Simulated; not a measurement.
# BaP10: a trial structure relaxed, part 2 of 3

Where does BaP10 go from the start given, structure listed in a database for this formula (Cmc2_1, No. 36)?

DFT PBE, scalar-relativistic, plane waves, PAW.

## (3) Coarse relaxation

Edit input.yaml of step 2 so:

```diff
@@ -41 +41,6 @@
   eigenvalues: true
+relax:
+  adjacent_minimum: "off"
+  f_tol: 0.04
+  max_steps: 70
+  cell: { stress_tol: 0.4 }
```

Launch:

```
dft run input.yaml --threads 4 --pin off --max-ram 10240MiB --backend cpu --events-out ev --progress --plain --runs-dir out
```

Output:

```text
Warning: RAYON_NUM_THREADS=4 ignored (pool sized by the plan → 4); use --threads N
Engine: dft, x86_64-unknown-linux-gnu
Pseudopotentials: kind: paw
Pseudopotential: Ba, paw, valence charge 10, recommended cutoff 420 eV (normal), Ba.paw
Pseudopotential: P, paw, valence charge 5, recommended cutoff 420 eV (normal), P.paw
Functional definition: PBE
  parameter kappa = 0.804
  parameter beta = 0.06672455060314922
  exchange = pbe_x(kappa = kappa, mu = beta*pi^2/3)
  correlation = pbe_c(beta = beta)
Crystal: 22 atoms, lattice volume = 507.078 Å³
Basis set: ecut = 420 eV, 9903 PW (Γ), exchange–correlation on 100×100×180 points (8 copies of the dense FFT grid, shifted against one another)
Bands: 82, of which v1, the nominal top of the filled ones, is band 60 counted from 1 (59 counted from 0)
Symmetry: 4 space group operations
Space group: Cmc21 (ITA 36), of the structure as read, at distance tolerance 8.0e-5 Å
k-points: 14 of 32
Non-local potential: Ba, projectors of the file, l = 0: 3, l = 1: 2, l = 2: 2, l = 3: 2
Non-local potential: P, projectors of the file, l = 0: 2, l = 1: 2, l = 2: 2
PAW form: soft (Blöchl's): semilocal exchange-correlation on the pseudo side does not see the compensation charge
PAW one-centre angular grid: Ba, 194 points (default); XC on 64 Gauss nodes
PAW one-centre angular grid: P, 110 points (default); XC on 64 Gauss nodes
Initial density: superposition of atomic densities (neutral atoms: chi_scale 0, normalization atom), corrected by the library's trained network
Initial wavefunctions: pseudopotential atomic-orbital guess
Functional: x = pbe(κ = 0.804, μ = 0.2195149727645171), c = pbe(β = 0.06672455060314922)
SCF iter   1: F=—  HF=-27019.059191 eV  |F-HF|=—  |Δ(HF+E_count)|=         —  Δρ=2.87e-3  dr2=6.26e-2  ethr=1.77e-3  ⟨swp⟩=12.8  Hψ=7866  notcnv=0
preconditioner: auto → Resta (q_TF=auto, 2.146 Å⁻¹)  ε∞=4.6  [insulator: Δε(μ)=1.330 eV  Ē_g=9.391 eV  σ=0.100 eV  W_gap=1.00  n_scr=82 (ndim 8)  ℏωp=17.8 eV  f_vac=0.000  D(μ)=0.00/eV (n_scr^D=0)  ε∞_Penn≈4.6]
SCF iter   2: F=—  HF=-27019.048273 eV  |F-HF|=—  |Δ(HF+E_count)|=   1.09e-2  Δρ=1.51e-3  dr2=1.52e-2  ethr=5.22e-5  ⟨swp⟩=2.0  Hψ=1809  notcnv=0
SCF iter   3: F=—  HF=-27019.047586 eV  |F-HF|=—  |Δ(HF+E_count)|=   6.87e-4  Δρ=3.62e-4  dr2=1.04e-3  ethr=1.27e-5  ⟨swp⟩=2.0  Hψ=1532  notcnv=0
SCF iter   4: F=—  HF=-27019.047710 eV  |F-HF|=—  |Δ(HF+E_count)|=   1.24e-4  Δρ=1.36e-4  dr2=1.36e-4  ethr=8.67e-7  ⟨swp⟩=3.1  Hψ=2189  notcnv=0
SCF iter   5: F=—  HF=-27019.047785 eV  |F-HF|=—  |Δ(HF+E_count)|=   7.51e-5  Δρ=3.70e-5  dr2=1.45e-5  ethr=1.13e-7  ⟨swp⟩=2.0  Hψ=1388  notcnv=0
SCF iter   6: F=—  HF=-27019.047714 eV  |F-HF|=—  |Δ(HF+E_count)|=   7.04e-5  Δρ=1.38e-5  dr2=1.69e-6  ethr=1.20e-8  ⟨swp⟩=2.1  Hψ=1601  notcnv=0
SCF iter   7: F=—  HF=-27019.047716 eV  |F-HF|=—  |Δ(HF+E_count)|=   1.36e-6  Δρ=4.15e-6  dr2=2.04e-7  ethr=1.41e-9  ⟨swp⟩=3.1  Hψ=2108  notcnv=0
SCF iter   8: F=-27019.047716 eV  HF=-27019.047716 eV  |F-HF|=8.04e-9  |Δ(HF+E_count)|=   9.86e-8  Δρ=1.19e-6  dr2=1.18e-8  ethr=8.33e-11  ⟨swp⟩=13.9  Hψ=6711  notcnv=0
SCF 1 converged in 8 iterations: F = -27019.047716 eV  dr2 = 1.18e-8
relax step   1: F+E_penalty+E_count = -27019.04771594 eV  Δ(F+E_penalty+E_count) = +0.000e0 eV  max|allowed force component| = 4.102e-1 eV/Å  Δτ_max = 0.0000 Å  P = +1.362 GPa  Ω = 507.078 Å³  (8 SCF iters, dr2 threshold 1.00e-7 eV, accepted)
Crystal: 22 atoms, lattice volume = 506.415 Å³
Basis set: ecut = 420 eV, 9895 PW (Γ), exchange–correlation on 100×100×180 points (8 copies of the dense FFT grid, shifted against one another)
Initial density: handed on by an earlier stage of this run
Initial wavefunctions: those handed on with the density
iter 1 solved again at ethr=8.33e-6 eV; its pass at ethr=3.10e-3 eV (dr2=9.99e-3 eV) is discarded
SCF iter   1: F=—  HF=-27019.110053 eV  |F-HF|=—  |Δ(HF+E_count)|=         —  Δρ=1.41e-3  dr2=1.09e-2  ethr=8.33e-6  ⟨swp⟩=3.2  Hψ=6363  notcnv=0
preconditioner: auto → Resta (q_TF=auto, 2.146 Å⁻¹)  ε∞=4.6  [insulator: Δε(μ)=1.293 eV  Ē_g=9.333 eV  σ=0.100 eV  W_gap=1.00  n_scr=82 (ndim 8)  ℏωp=17.8 eV  f_vac=0.000  D(μ)=0.00/eV (n_scr^D=0)  ε∞_Penn≈4.6]
SCF iter   2: F=—  HF=-27019.107867 eV  |F-HF|=—  |Δ(HF+E_count)|=   2.19e-3  Δρ=7.42e-4  dr2=2.56e-3  ethr=8.33e-6  ⟨swp⟩=2.1  Hψ=1668  notcnv=0
SCF iter   3: F=—  HF=-27019.107363 eV  |F-HF|=—  |Δ(HF+E_count)|=   5.04e-4  Δρ=1.05e-4  dr2=6.71e-5  ethr=2.14e-6  ⟨swp⟩=3.0  Hψ=2090  notcnv=0
SCF iter   4: F=—  HF=-27019.107285 eV  |F-HF|=—  |Δ(HF+E_count)|=   7.85e-5  Δρ=2.98e-5  dr2=8.95e-6  ethr=5.59e-8  ⟨swp⟩=2.5  Hψ=1892  notcnv=0
SCF iter   5: F=-27019.107287 eV  HF=-27019.107286 eV  |F-HF|=1.68e-7  |Δ(HF+E_count)|=   1.55e-6  Δρ=1.06e-5  dr2=1.05e-6  ethr=1.83e-9  ⟨swp⟩=11.2  Hψ=6339  notcnv=0
SCF 2 converged in 5 iterations: F = -27019.107287 eV  dr2 = 1.05e-6
relax step   2: F+E_penalty+E_count = -27019.10728655 eV  Δ(F+E_penalty+E_count) = -5.957e-2 eV  max|allowed force component| = 1.557e-1 eV/Å  Δτ_max = 0.0259 Å  P = +0.627 GPa  Ω = 506.415 Å³  energy of the carried Pulay correction = +6.721e-5 eV  (5 SCF iters, dr2 threshold 2.20e-6 eV, accepted)
Crystal: 22 atoms, lattice volume = 510.986 Å³
Basis set: ecut = 420 eV, 9971 PW (Γ), exchange–correlation on 100×100×180 points (8 copies of the dense FFT grid, shifted against one another)
iter 1 solved again at ethr=2.99e-6 eV; its pass at ethr=3.10e-3 eV (dr2=3.59e-3 eV) is discarded
SCF iter   1: F=—  HF=-27019.120491 eV  |F-HF|=—  |Δ(HF+E_count)|=         —  Δρ=8.28e-4  dr2=3.63e-3  ethr=2.99e-6  ⟨swp⟩=3.5  Hψ=6363  notcnv=0
preconditioner: auto → Resta (q_TF=auto, 2.143 Å⁻¹)  ε∞=4.6  [insulator: Δε(μ)=1.300 eV  Ē_g=9.294 eV  σ=0.100 eV  W_gap=1.00  n_scr=82 (ndim 8)  ℏωp=17.7 eV  f_vac=0.000  D(μ)=0.00/eV (n_scr^D=0)  ε∞_Penn≈4.6]
SCF iter   2: F=—  HF=-27019.119807 eV  |F-HF|=—  |Δ(HF+E_count)|=   6.84e-4  Δρ=4.49e-4  dr2=1.02e-3  ethr=2.99e-6  ⟨swp⟩=1.7  Hψ=1353  notcnv=0
SCF iter   3: F=—  HF=-27019.119534 eV  |F-HF|=—  |Δ(HF+E_count)|=   2.73e-4  Δρ=6.40e-5  dr2=3.32e-5  ethr=8.47e-7  ⟨swp⟩=2.7  Hψ=2078  notcnv=0
SCF iter   4: F=—  HF=-27019.119536 eV  |F-HF|=—  |Δ(HF+E_count)|=   2.53e-6  Δρ=2.23e-5  dr2=4.92e-6  ethr=2.77e-8  ⟨swp⟩=2.9  Hψ=2273  notcnv=0
SCF iter   5: F=-27019.119538 eV  HF=-27019.119537 eV  |F-HF|=1.30e-7  |Δ(HF+E_count)|=   1.11e-6  Δρ=6.76e-6  dr2=3.69e-7  ethr=1.60e-9  ⟨swp⟩=10.7  Hψ=5942  notcnv=0
SCF 3 converged in 5 iterations: F = -27019.119538 eV  dr2 = 3.69e-7
relax step   3: F+E_penalty+E_count = -27019.11953758 eV  Δ(F+E_penalty+E_count) = -1.225e-2 eV  max|allowed force component| = 5.242e-2 eV/Å  Δτ_max = 0.0130 Å  P = -0.085 GPa  Ω = 510.986 Å³  energy of the carried Pulay correction = -3.948e-4 eV  (5 SCF iters, dr2 threshold 1.92e-6 eV, accepted)
Crystal: 22 atoms, lattice volume = 510.589 Å³
Basis set: ecut = 420 eV, 9963 PW (Γ), exchange–correlation on 100×100×180 points (8 copies of the dense FFT grid, shifted against one another)
iter 1 solved again at ethr=2.13e-7 eV; its pass at ethr=3.10e-3 eV (dr2=2.56e-4 eV) is discarded
SCF iter   1: F=—  HF=-27019.120936 eV  |F-HF|=—  |Δ(HF+E_count)|=         —  Δρ=2.41e-4  dr2=2.80e-4  ethr=2.13e-7  ⟨swp⟩=3.4  Hψ=5985  notcnv=0
preconditioner: auto → Resta (q_TF=auto, 2.143 Å⁻¹)  ε∞=4.6  [insulator: Δε(μ)=1.300 eV  Ē_g=9.299 eV  σ=0.100 eV  W_gap=1.00  n_scr=82 (ndim 8)  ℏωp=17.7 eV  f_vac=0.000  D(μ)=0.00/eV (n_scr^D=0)  ε∞_Penn≈4.6]
SCF iter   2: F=—  HF=-27019.120895 eV  |F-HF|=—  |Δ(HF+E_count)|=   4.12e-5  Δρ=1.30e-4  dr2=6.81e-5  ethr=2.13e-7  ⟨swp⟩=2.0  Hψ=1640  notcnv=0
SCF iter   3: F=—  HF=-27019.120800 eV  |F-HF|=—  |Δ(HF+E_count)|=   9.53e-5  Δρ=1.86e-5  dr2=2.31e-6  ethr=5.68e-8  ⟨swp⟩=2.1  Hψ=1962  notcnv=0
SCF iter   4: F=—  HF=-27019.120800 eV  |F-HF|=—  |Δ(HF+E_count)|=   2.85e-8  Δρ=5.49e-6  dr2=2.56e-7  ethr=1.93e-9  ⟨swp⟩=2.9  Hψ=2108  notcnv=0
SCF iter   5: F=-27019.120800 eV  HF=-27019.120800 eV  |F-HF|=9.51e-9  |Δ(HF+E_count)|=   8.36e-8  Δρ=1.82e-6  dr2=2.54e-8  ethr=1.43e-10  ⟨swp⟩=9.7  Hψ=5337  notcnv=0
SCF 4 converged in 5 iterations: F = -27019.120800 eV  dr2 = 2.54e-8
relax step   4: F+E_penalty+E_count = -27019.12079968 eV  Δ(F+E_penalty+E_count) = -1.262e-3 eV  max|allowed force component| = 2.208e-2 eV/Å  Δτ_max = 0.0038 Å  P = -0.023 GPa  Ω = 510.589 Å³  energy of the carried Pulay correction = -3.548e-4 eV  (5 SCF iters, dr2 threshold 1.72e-7 eV, accepted)
Initial wavefunctions: pseudopotential atomic-orbital guess (no wavefunctions were taken with the density)
iter 1 solved again at ethr=1.04e-6 eV; its pass at ethr=3.10e-3 eV (dr2=1.25e-3 eV) is discarded
SCF iter   1: F=—  HF=-27019.121257 eV  |F-HF|=—  |Δ(HF+E_count)|=         —  Δρ=5.95e-6  dr2=5.02e-8  ethr=1.04e-6  ⟨swp⟩=4.0  Hψ=10701  notcnv=0
eigensolver tolerance schedule: the retry pair's looser diagonalisation over-reported the residual by 24976.05 of it (diagonalisation noise at an unbounded share of the residual, at the tolerance the schedule requests for it); recorded, not acted on — ethr = c·dr2/N_el stays at c = 1.0e-1
preconditioner: auto → Resta (q_TF=auto, 2.143 Å⁻¹)  ε∞=4.6  [insulator: Δε(μ)=1.299 eV  Ē_g=9.299 eV  σ=0.100 eV  W_gap=1.00  n_scr=82 (ndim 8)  ℏωp=17.7 eV  f_vac=0.000  D(μ)=0.00/eV (n_scr^D=0)  ε∞_Penn≈4.6]
SCF iter   2: F=—  HF=-27019.121174 eV  |F-HF|=—  |Δ(HF+E_count)|=   8.38e-5  Δρ=3.03e-6  dr2=1.44e-8  ethr=4.18e-11  ⟨swp⟩=4.9  Hψ=3492  notcnv=0
SCF iter   3: F=-27019.121174 eV  HF=-27019.121174 eV  |F-HF|=3.89e-8  |Δ(HF+E_count)|=   1.75e-7  Δρ=1.41e-6  dr2=4.90e-9  ethr=1.17e-11  ⟨swp⟩=11.4  Hψ=5654  notcnv=0
SCF 5 converged in 3 iterations: F = -27019.121174 eV  dr2 = 4.90e-9
relax step   5: F+E_penalty+E_count = -27019.12117378 eV  Δ(F+E_penalty+E_count) = -3.741e-4 eV  max|allowed force component| = 2.209e-2 eV/Å  Δτ_max = 0.0000 Å  P = -0.022 GPa  Ω = 510.589 Å³  stress off target by 2.90e-2 GPa  SCF on the basis re-selected at this cell (its energy is not comparable with the rows above)  (3 SCF iters)
basis re-selected at this cell: Δ(F+E_penalty+E_count) = -3.741e-4 eV, ΔP = +0.001 GPa vs the last step (what re-selecting the basis moved, of the pressure what is left beyond the Pulay correction that the steps carried, after the strain that the cell walked since its last selection, with what the two solves' SCF thresholds leave and, on support functions, any second-order correction that the steps lacked; it is no measure of the basis error at this ecutwfc). This SCF's stress stands 2.90e-2 GPa from its target on what of the cell is left free (relax.cell.stress_tol is 4.00e-1 GPa) and its largest allowed force component is 2.21e-2 eV/Å (relax.f_tol is 4.00e-2 eV/Å): within both
SCF converged after 3 iterations
Free energy (F): -27019.121174 eV
Harris-Foulkes:  -27019.121174 eV  (|F-HF|=3.89e-8)
Internal energy: -27019.121174 eV  (E = F + TS)
E sigma→0 (E₀):  -27019.121174 eV
Fermi energy:    6.656696 eV
--- Per-component energies (eV) ---
  E_band       = -120.291688
  E_kinetic    = 1734.573363
  E_local      = -2409.537579  (includes V_loc(G=0)·N_el)
  E_nonlocal   = 790.822469
  E_hartree    = 733.586029
  E_xc         = -1562.456912
  E_vxc        = -1481.606220  (∫ρ·V_xc dr)
  E_paw        = -21837.837479  (= ΣΔE_a)
  E_vpaw       = -221.714933  (= ΣTr[D̂ρ^β])
  E_aug_tail   = 0.000059  (compensation charges beyond the density's cutoff)
  E_ewald      = -4468.271123
  E_smearing   = -0.000000  (= −TS)
  E_closure    = -0.000000  (closes the sum)
  Σ components = -27019.121174   (vs F -27019.121174, Δ=0.00e0)
--- Forces (eV/Å), atoms counted from 1 ---
  atom   1  Ba     0.00000000     0.00330776     0.00218870
  atom   2  Ba     0.00000000    -0.00330776     0.00218870
  atom   3  P      0.00000000     0.00306943     0.00622131
  atom   4  P      0.00000000    -0.00306943     0.00622131
  atom   5  P      0.00000000     0.01038311     0.00255365
  atom   6  P      0.00000000    -0.01038311     0.00255365
  atom   7  P      0.00000000     0.00833716     0.00762889
  atom   8  P      0.00000000    -0.00833716     0.00762889
  atom   9  P      0.00000000    -0.00169432     0.00691103
  atom  10  P      0.00000000     0.00169432     0.00691103
  atom  11  P      0.00000000     0.01352728     0.00103232
  atom  12  P      0.00000000    -0.01352728     0.00103232
  atom  13  P      0.00000000    -0.02209366    -0.00000644
  atom  14  P      0.00000000     0.02209366    -0.00000644
  atom  15  P     -0.00652725    -0.00105644    -0.00878415
  atom  16  P      0.00652725     0.00105644    -0.00878415
  atom  17  P      0.00652725    -0.00105644    -0.00878415
  atom  18  P     -0.00652725     0.00105644    -0.00878415
  atom  19  P      0.01099754    -0.00078744    -0.00447699
  atom  20  P     -0.01099754     0.00078744    -0.00447699
  atom  21  P     -0.01099754    -0.00078744    -0.00447699
  atom  22  P      0.01099754     0.00078744    -0.00447699
  max |Σ_I F_I| component: 1.44e-5 eV/Å
--- Stress (GPa, compression-positive) ---
       -0.011247       0.000000       0.000000
        0.000000      -0.028957       0.000000
        0.000000       0.000000      -0.025828
  P = ⅓ Tr σ = -0.0220 GPa (-0.220 kbar)
--- Band table (eV; the first three rows and the last of 14) ---
  k-point 0: bands = ["-21.4426", "-21.4425", "-8.5761", "-8.3598", "-7.3280", "-6.9281", "-6.7480", "-6.6572", "-6.6183", "-6.6118", "-6.6015", "-6.4605", "-6.1667", "-5.6853", "-5.6768", "-5.6023", "-5.1410", "-4.7131", "-4.0777", "-3.7464", "-3.3823", "-3.1539", "-2.5305", "-2.4644", "-1.6009", "-1.4931", "-1.1835", "-0.3565", "0.5430", "0.8302", "1.1522", "1.1706", "1.2872", "1.4246", "2.3134", "2.5166", "2.7946", "2.8492", "2.9338", "3.0018", "3.1963", "3.3083", "3.3195", "3.5465", "3.7326", "3.7648", "3.8469", "4.0058", "4.2911", "4.3268", "4.6557", "4.6581", "4.7090", "5.1869", "5.4647", "5.4868", "5.6158", "5.7518", "5.8659", "5.9979", "7.7319", "7.7925", "7.8352", "8.0103", "8.2580", "8.2607", "8.4057", "8.4679", "8.5913", "8.6426", "8.7396", "8.9161", "8.9787", "9.0204", "9.3215", "9.3631", "9.6525", "9.7047", "9.7054", "9.7769", "9.7850", "9.7893"]
  k-point 1: bands = ["-21.4426", "-21.4426", "-8.4831", "-8.4831", "-7.0850", "-7.0850", "-6.7055", "-6.7055", "-6.6250", "-6.6250", "-6.6067", "-6.6067", "-5.8964", "-5.8964", "-5.6450", "-5.6450", "-4.9036", "-4.9036", "-3.8942", "-3.8942", "-3.2696", "-3.2696", "-2.5300", "-2.5300", "-1.5742", "-1.5742", "-0.7184", "-0.7184", "0.6917", "0.6917", "1.0794", "1.0794", "1.4299", "1.4299", "2.3165", "2.3165", "2.8301", "2.8301", "2.9548", "2.9548", "3.3150", "3.3150", "3.5514", "3.5514", "3.7575", "3.7575", "3.9229", "3.9229", "4.3809", "4.3809", "4.4473", "4.4473", "5.0713", "5.0713", "5.5297", "5.5297", "5.7084", "5.7084", "5.7887", "5.7887", "7.6538", "7.6538", "7.8168", "7.8168", "8.3209", "8.3209", "8.4573", "8.4573", "8.5414", "8.5414", "8.9871", "8.9871", "9.0192", "9.0192", "9.4107", "9.4107", "9.4929", "9.4929", "9.6224", "9.6224", "9.9394", "9.9394"]
  k-point 2: bands = ["-21.4425", "-21.4425", "-8.4031", "-8.1803", "-7.2579", "-7.0684", "-6.7930", "-6.7798", "-6.7015", "-6.6423", "-6.6163", "-6.5557", "-6.5031", "-6.3131", "-5.5889", "-5.1040", "-4.9604", "-4.9318", "-4.6785", "-3.4316", "-3.2546", "-2.1697", "-2.1059", "-1.9341", "-1.4711", "-1.4035", "-1.1421", "-0.2185", "0.3110", "0.4674", "1.1139", "1.2167", "1.5530", "1.7960", "2.0799", "2.1106", "2.2736", "2.4260", "2.6866", "2.8036", "3.0194", "3.1310", "3.2144", "3.3519", "3.4451", "3.5626", "3.8868", "3.9759", "4.0412", "4.1518", "4.3242", "4.7509", "4.8766", "5.0562", "5.3622", "5.4565", "5.5199", "5.6195", "5.6895", "5.9082", "7.4620", "7.7104", "8.1566", "8.2474", "8.3809", "8.5102", "8.5697", "8.7863", "8.8521", "9.0166", "9.0499", "9.1349", "9.1462", "9.2855", "9.4374", "9.6163", "9.6873", "9.7453", "9.8976", "9.9937", "10.0487", "10.0955"]
  k-point 13: bands = ["-21.4425", "-21.4425", "-8.4745", "-8.4745", "-7.1774", "-7.1774", "-6.6786", "-6.6786", "-6.6208", "-6.6208", "-6.4901", "-6.4901", "-6.0033", "-6.0033", "-5.6396", "-5.6396", "-4.8902", "-4.8902", "-3.9156", "-3.9156", "-3.2435", "-3.2435", "-2.6715", "-2.6715", "-1.3980", "-1.3980", "-0.4865", "-0.4865", "0.7976", "0.7976", "1.1920", "1.1920", "1.5831", "1.5831", "1.9366", "1.9366", "2.8441", "2.8441", "3.0365", "3.0365", "3.3735", "3.3735", "3.4555", "3.4555", "3.7816", "3.7816", "3.8484", "3.8484", "4.4005", "4.4005", "4.4196", "4.4196", "4.7277", "4.7277", "5.2602", "5.2602", "5.2728", "5.2728", "5.5511", "5.5511", "7.3126", "7.3126", "7.5970", "7.5970", "8.4116", "8.4116", "8.4127", "8.4127", "8.6875", "8.6875", "8.8331", "8.8331", "9.1371", "9.1371", "9.4711", "9.4711", "9.5081", "9.5081", "10.0650", "10.0650", "10.2235", "10.2235"]
--- Relaxed structure (4 steps of the walk, 4 accepted, 1 SCFs on fresh bases) ---
  F+E_penalty+E_count = -27019.12117378 eV   max|allowed force component| = 2.209e-2 eV/Å   (the final SCF, on the basis selected at the relaxed cell)
  cell:  # Å, volume = 510.5891 Å³
    - [3.2498180996718253, -6.471471915307801, 0.0]
    - [3.2498180996718253, 6.471471915307801, 0.0]
    - [0.0, 0.0, 12.138901976371622]
  atoms:
    - { symbol: Ba, position: [0.8126183170441532, 0.18738168295584678, 0.0072126208236341334] }
    - { symbol: Ba, position: [0.18738168295584678, 0.8126183170441532, 0.507212620823634] }
    - { symbol: P, position: [0.6117388284671716, 0.3882611715328284, 0.6056893534271643] }
    - { symbol: P, position: [0.3882611715328284, 0.6117388284671716, 0.10568935342716419] }
    - { symbol: P, position: [0.9347207882526261, 0.065279211747374, 0.5575579190982386] }
    - { symbol: P, position: [0.065279211747374, 0.9347207882526261, 0.05755791909823859] }
    - { symbol: P, position: [0.5924984337003129, 0.40750156629968715, 0.7836836328581399] }
    - { symbol: P, position: [0.40750156629968715, 0.5924984337003129, 0.28368363285814013] }
    - { symbol: P, position: [0.18725715309157193, 0.8127428469084279, 0.9295965080077654] }
    - { symbol: P, position: [0.8127428469084279, 0.18725715309157193, 0.4295965080077653] }
    - { symbol: P, position: [0.09137036972656531, 0.9086296302734347, 0.779502611465624] }
    - { symbol: P, position: [0.9086296302734347, 0.09137036972656531, 0.2795026114656242] }
    - { symbol: P, position: [0.448926626794955, 0.551073373205045, 0.5641769498835477] }
    - { symbol: P, position: [0.551073373205045, 0.448926626794955, 0.06417694988354766] }
    - { symbol: P, position: [0.6209913807311507, 0.8690761365178923, 0.6646834934131325] }
    - { symbol: P, position: [0.3790086192688494, 0.13092386348210777, 0.16468349341313254] }
    - { symbol: P, position: [0.13092386348210777, 0.3790086192688494, 0.6646834934131325] }
    - { symbol: P, position: [0.8690761365178923, 0.6209913807311507, 0.16468349341313254] }
    - { symbol: P, position: [0.7280033151856391, 0.7727141925971446, 0.8163067138048105] }
    - { symbol: P, position: [0.2719966848143608, 0.2272858074028555, 0.3163067138048104] }
    - { symbol: P, position: [0.2272858074028555, 0.2719966848143608, 0.8163067138048105] }
    - { symbol: P, position: [0.7727141925971446, 0.7280033151856391, 0.3163067138048104] }
```

It took 2 min on 4 threads of Intel Xeon Platinum 8259CL at 2.50GHz (Skylake/Cascade Lake), shared host; peak memory 1.5 GiB.

The steps of the relaxation:

| step | energy from step 1 (eV/cell) | largest force component (eV/Å) | pressure (GPa) | volume (Å³) |
| --- | --- | --- | --- | --- |
| 1 | 0.0000 | 0.4102 | 1.36 | 507.08 |
| 2 | -0.0596 | 0.1557 | 0.63 | 506.42 |
| 3 | -0.0718 | 0.0524 | -0.08 | 510.99 |
| 4 | -0.0731 | 0.0221 | -0.02 | 510.59 |
| 5 | -0.0735 | 0.0221 | -0.02 | 510.59 |

Step 1 is the start. Step 5 repeats the geometry before it on a plane-wave basis chosen anew for that cell, so its energy need not be comparable with the rows above.

|  | before | after | change |
| --- | --- | --- | --- |
| a (Å) | 7.222 | 7.242 | +0.3 % |
| b (Å) | 7.222 | 7.242 | +0.3 % |
| c (Å) | 12.125 | 12.139 | +0.1 % |
| γ (°) | 126.69 | 126.67 | 0.0 % |
| volume (Å³/atom) | 23.05 | 23.21 | +0.7 % |
| shortest distance (Å) | 2.142 | 2.167 | +1.1 % |
| space group (0.01 Å) | Cmc2_1 | Cmc2_1 | same |

Forces and stress were held to the start's 4 operations: a distortion of lower symmetry was not tested.

[end of part 2 of 3]
